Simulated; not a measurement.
**GeH2+ (doublet): trial inputs and their diagnosis at angle H2–Ge1–H3 = 85.1°**

3 inputs are run for GeH2+ (doublet) as typed; the log has to tell whether the result can be used and what must change.

The runs use an electronic-structure code, Gaussian basis; the settings change from run to run.

14 further runs of the same task are left out: 13 that didn't finish, 1 set aside as unsound or not needed.

**1. The system**

The geometry derives from a PBE0/def2-TZVP stationary point (not a proven minimum). One angle is set to the value named; bond lengths are kept. No spin-orbit coupling is included. 

3 atoms, charge 1, spin multiplicity 2.

Atoms are counted from 1 here; the program's logs count them from 0.

Bond lengths: Ge1–H2 1.552 Å, Ge1–H3 1.552 Å. Angles: H2–Ge1–H3 85.1°.

**2. Input 1**

Contents of in.yaml:

```yaml
crystal:
  periodic: [false, false, false]
  atoms:
    - {symbol: Ge, position_ang: [0.000000, -0.030865, 0.000000]}
    - {symbol: H, position_ang: [0.000000, 1.112196, -1.049260]}
    - {symbol: H, position_ang: [0.000000, 1.112196, 1.049260]}
basis:
  gaussian: {orbitals: 6-31G}
total_charge: 1
magnetization: {spin_polarized: false, initial_magnetization: 1}
correlation: {active_space: {window: {electrons: 3, orbitals: 3}, places: [1, 2]}}
```

On the command line:

```sh
$ dft run in.yaml --threads 1 --pin off --events-out ev --progress --plain --max-ram 2393MiB
```

Output:

```text
Error: invalid value for `correlation.active_space`: name one of window, places and ras
```

Wall time 0.03 s (1 thread of Intel Xeon 6975P-C, shared host).

What is wrong: The run was refused. The active space is defined twice. Fix: keep one definition.

**3. Input 2**

Contents of in.yaml:

```yaml
crystal:
  periodic: [false, false, false]
  atoms:
    - {symbol: Ge, position_ang: [0.000000, -0.030865, 0.000000]}
    - {symbol: H, position_ang: [0.000000, 1.112196, -1.049260]}
    - {symbol: H, position_ang: [0.000000, 1.112196, 1.049260]}
basis:
  gaussian: {orbitals: aug-cc-pVDZ}
total_charge: 1
magnetization: {spin_polarized: false, initial_magnetization: 1}
correlation: {method: sc_nevpt2, electrons: outside_noble_gas, active_space: {window: {electrons: 7, orbitals: 2}}}
```

Same command.

Output:

```text
Functional definition: HF
  name "HF"
  cite "Fock, Z. Phys. 61, 126 (1930) doi:10.1007/BF01340294"
  parent pbe
  exchange = exact_x
  correlation = 0
576 factors; integrals over basis functions are off by at most 7.2e-4 eV
mean field evaluation 1: about -56493.5925 eV, gradient 8.5e0 eV
mean field evaluation 2: about -56493.5927 eV, gradient 8.5e0 eV
mean field evaluation 4: about -56494.1828 eV, gradient 8.7e-1 eV
mean field evaluation 8: about -56494.1954 eV, gradient 1.6e-3 eV
mean field -56494.19543562 eV, -2076.1233891180 hartree, gradient 1.8e-6 eV, S^2 0.750000; 0 other end points of the search recorded, 0 dependent functions left out
reference -56494.19543562 eV, -2076.1233891180 hartree; 17, 16 occupied and 37, 38 virtual orbitals, 576 factors
Error: 7 electrons in 2 orbitals form no window around the highest filled level of the reference
```

Run time: 0.39 s. Hardware: 1 thread of Intel Xeon 6975P-C, shared host.

What is wrong: The run stopped with an error. The active window can't be built from these electrons and orbitals. Cure: choose counts that fit the spin, the electrons and the basis.

**4. Input 3**

Contents of in.yaml:

```yaml
crystal:
  periodic: [false, false, false]
  atoms:
    - {symbol: Ge, position_ang: [0.000000, -0.030865, 0.000000]}
    - {symbol: H, position_ang: [0.000000, 1.112196, -1.049260]}
    - {symbol: H, position_ang: [0.000000, 1.112196, 1.049260]}
basis:
  gaussian: {orbitals: aug-cc-pVTZ}
total_charge: 1
magnetization: {spin_polarized: false, initial_magnetization: 1}
correlation: {method: ccsdtq, electrons: all}
output: {forces: true}
```

Launched as before.

Output:

```text
Functional definition: HF
  name "HF"
  cite "Fock, Z. Phys. 61, 126 (1930) doi:10.1007/BF01340294"
  parent pbe
  exchange = exact_x
  correlation = 0
1199 factors; integrals over basis functions are off by at most 2.4e-7 eV
mean field evaluation 1: about -56495.4913 eV, gradient 1.0e1 eV
mean field evaluation 2: about -56495.4924 eV, gradient 1.0e1 eV
mean field evaluation 4: about -56496.1286 eV, gradient 9.9e-1 eV
mean field evaluation 8: about -56496.1444 eV, gradient 2.4e-3 eV
mean field evaluation 16: about -56496.1433 eV, gradient 2.7e-1 eV
mean field evaluation 32: about -56492.6009 eV, gradient 8.4e-2 eV
mean field -56496.14443168 eV, -2076.1950134022 hartree, gradient 1.2e-6 eV, S^2 0.750000; 1 other end points of the search recorded, 0 dependent functions left out
mean field evaluation 64: about -56496.2102 eV, gradient 9.4e-1 eV
determinant -56496.14443168 eV, -2076.1950134022 hartree, with singles and doubles -56502.58655112 eV, -2076.4317569249 hartree
determinant -56493.81057152 eV, -2076.1092456233 hartree, with singles and doubles -56500.68726059 eV, -2076.3619592855 hartree
reference -56496.14443168 eV, -2076.1950134022 hartree; 17, 16 occupied and 88, 89 virtual orbitals, 1199 factors
Error: the run needs more than the 2.33 GiB of memory given, because the steps of its equations don't fit beside its arrays
refused for memory
```

Run time: 93 s. Hardware: 1 thread of Intel Xeon 6975P-C, shared host; peak memory 0.72 GiB.

**Diagnosis.** The run was refused for memory. The method is too large for the memory allowed. Fix: freeze cores, shrink the basis or take a lower level.

**5. How the runs ended**

| input | level | ended | cause | time |
| --- | --- | --- | --- | --- |
| 1 | CASSCF(3,3)/6-31G | refused | the active space is defined twice | 0.03 s |
| 2 | NEVPT2(7,2)/aug-cc-pVDZ | stopped by an error | the active window can't be built from these electrons and orbitals | 0.39 s |
| 3 | CCSDTQ on ROHF/aug-cc-pVTZ | out of memory | the method is too large for the memory allowed | 93 s |

1 refused, 1 stopped by an error, 1 out of memory.
